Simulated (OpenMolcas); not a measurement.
# Co³⁺ among point charges: CASSCF and CASPT2 levels and susceptibility

How does a field of 6 point charges split the states of Co³⁺, and what χT follows?

The numbers are computed with OpenMolcas 26.06 (state-averaged CASSCF and CASPT2, spin-orbit coupling by RASSI with atomic mean-field integrals), except any that are marked as measured or tabulated.

## (1) Starting point

```
Species                           : Co³⁺ (cobalt, Z = 27, 24 electrons)
Basis                             : ANO-RCC-VDZP [5s4p2d1f], 34 functions
Scalar Hamiltonian                : DKH2, point nucleus
Inactive shells                   : 1s 2s 2p 3s 3p
Active space                      : 6 electrons in 5 orbitals (3d)
Some configurations of this space : 3d6
Orbitals                          : optimised for each spin and parity, averaged over all roots
```

Outer shells as boxes (Hund's rule):

3d6
```
3d [↑↓][↑ ][↑ ][↑ ][↑ ]
```

The ion sits among 6 point charges of -0.8 e arranged as an octahedron (Oh), 2.11 Å from the ion.

Each step is its own input file, run in one work folder so that later steps find the files of earlier ones. Labels, J, g values, rates, χT and fits are worked out afterwards by a script from the matrices that RASSI stores. The input lists half of the charges; inversion (Group=XYZ) makes the rest.

## (2) GATEWAY and SEWARD: basis and integrals

Input file a.inp:

```
&GATEWAY
Coord
1

Co 0.0 0.0 0.0
Basis=ANO-RCC-VDZP
Group=XYZ
NoMove
AngMom=0.0 0.0 0.0
AMFI
XField
3 Angstrom 0
2.110000 0.000000 0.000000 -0.800000
0.000000 2.110000 0.000000 -0.800000
0.000000 0.000000 2.110000 -0.800000
&SEWARD
```

The log of the run:

```text
Basis set label: CO.ANO-RCC...5S4P2D1F.

      Electronic valence basis set:
      ------------------
      Associated Effective Charge  27.000000 au
      Associated Actual Charge     27.000000 au
      Nuclear Model: Point charge

      Shell  nPrim  nBasis  Cartesian Spherical Contaminant
         s      21       5        X
         p      15       4        X
         d      10       2                 X
         f       6       1                 X
                  Relativistic Douglas-Kroll-Hess integrals:
                    - DKH order of Hamiltonian: 2
                    - DKH order of Properties : 0
                  Atomic mean-field integrals
```

## (3) Reference wave functions, quintets of even parity, 5 roots

Input file a.inp:

```
&RASSCF
FileOrb=start.orb
Symmetry=1
Spin=5
nActEl=6 0 0
Inactive=3 6
Ras2=5 0
CIRoot=5 5 1
SDav=5
CIMx=300
Iter=120 100
PrWF=0.3
OrbListing=Nothing
MaxOrb=0
>>> COPY $Project.JobIph JOB001
```

start.orb holds the contracted functions of the basis, ordered by shell, or the orbitals of the step before.

The log of the run (excerpt; [...] marks lines left out):

```text
[...]
      Number of active orbitals                  5
[...]
      Spin quantum number                      2.0
[...]
      Active orbitals                            5   0
[...]
      Number of CSFs                             5
      Number of root(s) required                 5
[...]
      Convergence after  9 iterations
[...]
      Natural orbitals and occupation numbers for root  1
      sym 1:   1.000000   2.000000   1.000000   1.000000   1.000000
      Natural orbitals and occupation numbers for root  2
      sym 1:   1.000000   2.000000   1.000000   1.000000   1.000000
      Natural orbitals and occupation numbers for root  3
      sym 1:   2.000000   1.000000   1.000000   1.000000   1.000000
::    RASSCF root number  1 Total energy:  -1393.45865796
::    RASSCF root number  2 Total energy:  -1393.45865796
::    RASSCF root number  3 Total energy:  -1393.45865796
::    RASSCF root number  4 Total energy:  -1393.45322757
::    RASSCF root number  5 Total energy:  -1393.45322757
```

## (4) CASSCF: triplets of even parity, 45 roots

Input file a.inp:

```
&RASSCF
FileOrb=start.orb
Symmetry=1
Spin=3
nActEl=6 0 0
Inactive=3 6
Ras2=5 0
CIRoot=45 45 1
SDav=45
CIMx=300
Iter=120 100
PrWF=0.3
OrbListing=Nothing
MaxOrb=0
>>> COPY $Project.JobIph JOB002
```

The log of the run (excerpt; [...] marks lines left out):

```text
[...]
      Number of active orbitals                  5
[...]
      Spin quantum number                      1.0
[...]
      Active orbitals                            5   0
[...]
      Number of CSFs                            45
      Number of root(s) required                45
[...]
      Convergence after  7 iterations
[...]
      Natural orbitals and occupation numbers for root  1
      sym 1:   1.490081   1.013630   1.492484   1.357318   0.646487
      Natural orbitals and occupation numbers for root  2
      sym 1:   1.468673   1.379204   0.708079   1.496529   0.947515
      Natural orbitals and occupation numbers for root  3
      sym 1:   1.380017   1.467946   0.710329   1.496565   0.945143
::    RASSCF root number  1 Total energy:  -1393.34319653
::    RASSCF root number  2 Total energy:  -1393.34319653
::    RASSCF root number  3 Total energy:  -1393.34319653
[...]
::    RASSCF root number 27 Total energy:  -1393.30755092
::    RASSCF root number 28 Total energy:  -1393.30755092
::    RASSCF root number 29 Total energy:  -1393.30755092
::    RASSCF root number 30 Total energy:  -1393.30676103
```

## (5) Reference wave functions, singlets of even parity, 50 roots

Input file a.inp:

```
&RASSCF
FileOrb=start.orb
Symmetry=1
Spin=1
nActEl=6 0 0
Inactive=3 6
Ras2=5 0
CIRoot=50 50 1
SDav=50
CIMx=300
Iter=120 100
PrWF=0.3
OrbListing=Nothing
MaxOrb=0
>>> COPY $Project.JobIph JOB003
```

The log of the run (excerpt; [...] marks lines left out):

```text
[...]
      Number of active orbitals                  5
[...]
      Spin quantum number                      0.0
[...]
      Active orbitals                            5   0
[...]
      Number of CSFs                            50
      Number of root(s) required                50
[...]
      Convergence after  7 iterations
[...]
      Natural orbitals and occupation numbers for root  1
      sym 1:   1.735645   1.735645   0.396532   1.735645   0.396532
      Natural orbitals and occupation numbers for root  2
      sym 1:   1.866067   1.455006   0.634881   1.291261   0.752785
      Natural orbitals and occupation numbers for root  3
      sym 1:   1.660372   1.829683   0.914551   1.118692   0.476702
::    RASSCF root number  1 Total energy:  -1393.28788485
::    RASSCF root number  2 Total energy:  -1393.28599350
::    RASSCF root number  3 Total energy:  -1393.28599350
[...]
::    RASSCF root number 27 Total energy:  -1393.22413831
::    RASSCF root number 28 Total energy:  -1393.22413831
::    RASSCF root number 29 Total energy:  -1393.19149766
::    RASSCF root number 30 Total energy:  -1393.19066137
```

## (6) RASSI: spin-orbit coupling between the states

Input file a.inp:

```
&RASSI
NrOfJobIphs=3 5 45 50
1 2 3 4 5
1 2 3 4 5 6 7 8 9 10 11 12 13 14 15 16 17 18 19 20 21 22 23 24 25 26 27
28 29 30 31 32 33 34 35 36 37 38 39 40 41 42 43 44 45
1 2 3 4 5 6 7 8 9 10 11 12 13 14 15 16 17 18 19 20 21 22 23 24 25 26 27
28 29 30 31 32 33 34 35 36 37 38 39 40 41 42 43 44 45 46 47 48 49 50
IphNames
JOB001
JOB002
JOB003
EJob
SpinOrbit
DIPRint=1.0
SOCoupling=1000.0
Subsets=2
Property=9
'ANGMOM' 1 'ANGMOM' 2 'ANGMOM' 3 'MLTPL  1' 1 'MLTPL  1' 2 'MLTPL  1' 3
'AMFI' 1 'AMFI' 2 'AMFI' 3
SOProperty=3
'ANGMOM' 1 'ANGMOM' 2 'ANGMOM' 3
```

The log of the run:

```text
SPIN-FREE ENERGIES:
  (Shifted by EMIN (a.u.) =      -1393.4586579606)

 SF State       Relative EMIN(au)   Rel lowest level(eV)    D:o, cm**(-1)      L_eff

     1             0.0000000000        0.0000000000              0.0000         2.0
     2             0.0000000000        0.0000000000              0.0000         2.0
     3             0.0000000000        0.0000000000              0.0000         2.0
     4             0.0054303910        0.1477684673           1191.8331         2.0
     5             0.0054303910        0.1477684673           1191.8331         2.0
     6             0.1154614341        3.1418656809          25340.8557         4.9
     7             0.1154614341        3.1418656809          25340.8557         4.9
     8             0.1154614341        3.1418656809          25340.8557         4.9
     9             0.1168957597        3.1808956668          25655.6538         5.0
    10             0.1168957597        3.1808956668          25655.6538         5.0
    11             0.1168957597        3.1808956668          25655.6538         5.0
    12             0.1201552168        3.2695900140          26371.0219         4.9
    13             0.1201552168        3.2695900140          26371.0219         4.9
    14             0.1201552168        3.2695900140          26371.0219         4.9
    15             0.1203135047        3.2738972474          26405.7621         5.0
    16             0.1203135047        3.2738972474          26405.7621         5.0
    17             0.1307750459        3.5585702856          28701.8050         1.8
    18             0.1307750459        3.5585702856          28701.8050         1.8
    19             0.1307750459        3.5585702856          28701.8050         1.8
    20             0.1361036474        3.7035689192          29871.2978         3.1
    21             0.1361036474        3.7035689192          29871.2978         3.1
    22             0.1361036474        3.7035689192          29871.2978         3.1
    23             0.1368119716        3.7228434013          30026.7570         2.9
    24             0.1368119716        3.7228434013          30026.7570         2.9
    25             0.1368119716        3.7228434013          30026.7570         2.9
    26             0.1374346103        3.7397862641          30163.4104         3.0
    27             0.1467864018        3.9942614762          32215.8914         4.0
    28             0.1467864018        3.9942614762          32215.8914         4.0
    29             0.1467864018        3.9942614762          32215.8914         4.0
    30             0.1495676991        4.0699444291          32826.3156         4.0
    31             0.1495676991        4.0699444291          32826.3156         4.0
    32             0.1511070377        4.1118319675          33164.1614         3.9
    33             0.1511070377        4.1118319675          33164.1614         3.9
    34             0.1511070377        4.1118319675          33164.1614         3.9
    35             0.1518969292        4.1333260103          33337.5225         4.0
    51             0.1707731135        4.6469731522          37480.3661         5.7
    52             0.1726644636        4.6984394112          37895.4695         5.9
    53             0.1726644636        4.6984394112          37895.4695         5.9
    54             0.1726644636        4.6984394112          37895.4695         5.9
    55             0.1745275631        4.7491369308          38304.3726         6.0
Eigenvalues of complex Hamiltonian:
   -----------------------------------
  (Shifted by EMIN (a.u.) =      -1393.4586579606)

 SO State       Relative EMIN(au)   Rel lowest level(eV)    D:o, cm**(-1)     J-value

     1            -0.0026115730        0.0000000000              0.0000         3.0
     2            -0.0026115730        0.0000000000              0.0000         3.0
     3            -0.0026115730        0.0000000000              0.0000         3.3
     4            -0.0018240252        0.0214302676            172.8468         3.2
     5            -0.0018240252        0.0214302676            172.8468         2.8
     6            -0.0016045040        0.0274037438            221.0261         2.9
     7            -0.0016045040        0.0274037438            221.0261         3.4
     8            -0.0016045040        0.0274037438            221.0261         2.6
     9            -0.0008713151        0.0473548305            381.9425         2.9
    10             0.0004192977        0.0824741926            665.1992         2.6
    11             0.0004192977        0.0824741926            665.1992         2.2
    12             0.0004192977        0.0824741926            665.1992         2.2
    13             0.0010139833        0.0986564134            795.7176         2.1
    14             0.0010139833        0.0986564134            795.7176         1.9
    15             0.0010139833        0.0986564134            795.7176         2.1
    16             0.0053018797        0.2153360182           1736.8021         2.4
    17             0.0057649033        0.2279355308           1838.4240         1.9
    18             0.0057649033        0.2279355308           1838.4240         2.1
    19             0.0057649033        0.2279355308           1838.4240         2.1
    20             0.0061145496        0.2374498911           1915.1625         1.5
    21             0.0061145496        0.2374498911           1915.1625         2.1
    22             0.0066852519        0.2529794938           2040.4172         1.4
    23             0.0066852519        0.2529794938           2040.4172         1.4
    24             0.0066852519        0.2529794938           2040.4172         1.2
    25             0.0071492277        0.2656049182           2142.2481         0.9
    26             0.1140121170        3.1734922724          25595.9414         5.7
    27             0.1140121170        3.1734922723          25595.9414         3.5
    28             0.1141628115        3.1775928785          25629.0150         5.3
    29             0.1141628115        3.1775928785          25629.0150         5.3
    30             0.1141628115        3.1775928785          25629.0150         2.9
    31             0.1153150773        3.2089476289          25881.9081         4.8
    32             0.1156259043        3.2174056633          25950.1267         3.8
    33             0.1156259043        3.2174056633          25950.1267         3.8
    34             0.1156259043        3.2174056633          25950.1267         4.4
    35             0.1160599255        3.2292159803          26045.3834         3.4
    36             0.1160645899        3.2293429059          26046.4071         4.3
    37             0.1160645899        3.2293429059          26046.4071         4.6
    38             0.1160645899        3.2293429059          26046.4071         4.3
    39             0.1170902875        3.2572535586          26271.5217         3.0
    40             0.1170902875        3.2572535586          26271.5217         4.1
    41             0.1170902875        3.2572535586          26271.5217         4.1
Weights of the five most important spin-orbit-free states for each spin-orbit state.

 SO State  Total energy (au)           Spin-free states, spin, and weights
 -------------------------------------------------------------------------------------------------------
    1        -0.002612       1 2.0  0.3385    2 2.0  0.3282    3 2.0  0.2986    4 2.0  0.0231    5 2.0  0.0102
    2        -0.002612       3 2.0  0.3244    2 2.0  0.3205    1 2.0  0.3203    4 2.0  0.0210    5 2.0  0.0122
    3        -0.002612       3 2.0  0.3423    2 2.0  0.3165    1 2.0  0.3064    5 2.0  0.0275    4 2.0  0.0058
    4        -0.001824       2 2.0  0.4343    3 2.0  0.2711    1 2.0  0.1804    4 2.0  0.0563    5 2.0  0.0563
    5        -0.001824       1 2.0  0.4101    3 2.0  0.3195    2 2.0  0.1562    4 2.0  0.0563    5 2.0  0.0563
    6        -0.001605       2 2.0  0.4886    3 2.0  0.2846    1 2.0  0.1054    4 2.0  0.0636    5 2.0  0.0563
    7        -0.001605       3 2.0  0.5027    1 2.0  0.2152    2 2.0  0.1607    5 2.0  0.0861    4 2.0  0.0337
    8        -0.001605       1 2.0  0.5580    2 2.0  0.2292    3 2.0  0.0913    4 2.0  0.0825    5 2.0  0.0374
    9        -0.000871       2 2.0  0.2498    3 2.0  0.2498    1 2.0  0.2498    5 2.0  0.1244    4 2.0  0.1244
   10         0.000419       2 2.0  0.4413    3 2.0  0.2946    1 2.0  0.1826    4 2.0  0.0680    5 2.0  0.0124
   11         0.000419       1 2.0  0.3521    3 2.0  0.3410    2 2.0  0.2255    5 2.0  0.0542    4 2.0  0.0262
   12         0.000419       1 2.0  0.3839    3 2.0  0.2830    2 2.0  0.2517    5 2.0  0.0540    4 2.0  0.0264
```

Time for these steps: 17 s (1 thread, shared host).

Spin-free states, with their symmetry labels:

```
state  degeneracy  E (cm-1)  free-ion L (%)
  5T2           3         0         D (100)
   5E           2      1192         D (100)
  3T1           3     25341          H (97)
  3T2           3     25656          H (99)
  3T1           3     26371          H (94)
   3E           2     26406         H (100)
  3T1           3     28702          P (80)
  3T2           3     29871          F (97)
  3T1           3     30027          F (78)
  3A2           1     30163         F (100)
  3T2           3     32216          G (98)
   3E           2     32826          G (99)
  3T1           3     33164          G (96)
  3A1           1     33338         G (100)
  1A1           1     37480          I (84)
  1T1           3     37895          I (91)
  1T2           3     38304          I (99)
  1A2           1     39133         I (100)
   1E           2     39267          I (90)
  1T2           3     39299          I (98)
  1A1           1     40266          G (82)
  1T1           3     40579          G (91)
   1E           2     40817          G (90)
  1T2           3     41637          G (97)
```

With spin-orbit coupling:

| E (cm-1) | Degeneracy | Label | 2S+1 |
| --- | --- | --- | --- |
| 0.0 | 3 | T2 | 5 |
| 172.8 | 2 | E | 5 |
| 221.0 | 3 | T1 | 5 |
| 381.9 | 1 | A1 | 5 |
| 665.2 | 3 | T1 | 5 |
| 795.7 | 3 | T2 | 5 |
| 1737 | 1 | A2 | 5 |
| 1838 | 3 | T2 | 5 |
| 1915 | 2 | E | 5 |
| 2040 | 3 | T1 | 5 |
| 2142 | 1 | A1 | 5 |
| 25596 | 2 | E | 3 |
| 25629 | 3 | T2 | 3 |
| 25882 | 1 | A2 | 3 |
| 25950 | 3 | T1 | 3 |
| 26045 | 1 | A1 | 3 |
| 26046 | 3 | T2 | 3 |
| 26272 | 3 | T1 | 3 |
| 26347 | 2 | E | 3 |
| 26647 | 1 | A1 | 3 |
| 26669 | 3 | T2 | 3 |
| 26669 | 3 | T1 | 3 |
| 26939 | 2 | E | 3 |
| 26962 | 3 | T1 | 3 |

The table of states holds 24 of 43 computed; the rest, higher up, is left out.

Powder χT (cm³ K/mol): 3.56 at 2 K, 3.60 at 5 K, 3.67 at 10 K, 3.81 at 20 K, 4.20 at 50 K, 4.67 at 100 K, 4.88 at 150 K, 4.98 at 200 K, 5.02 at 250 K, 5.03 at 300 K.

(Part 1 of 2 ends here.)

Time and hardware: of two timed runs behind this, the shorter took 3.7 s of wall time and the longer 17 s, on one thread (processor not recorded).
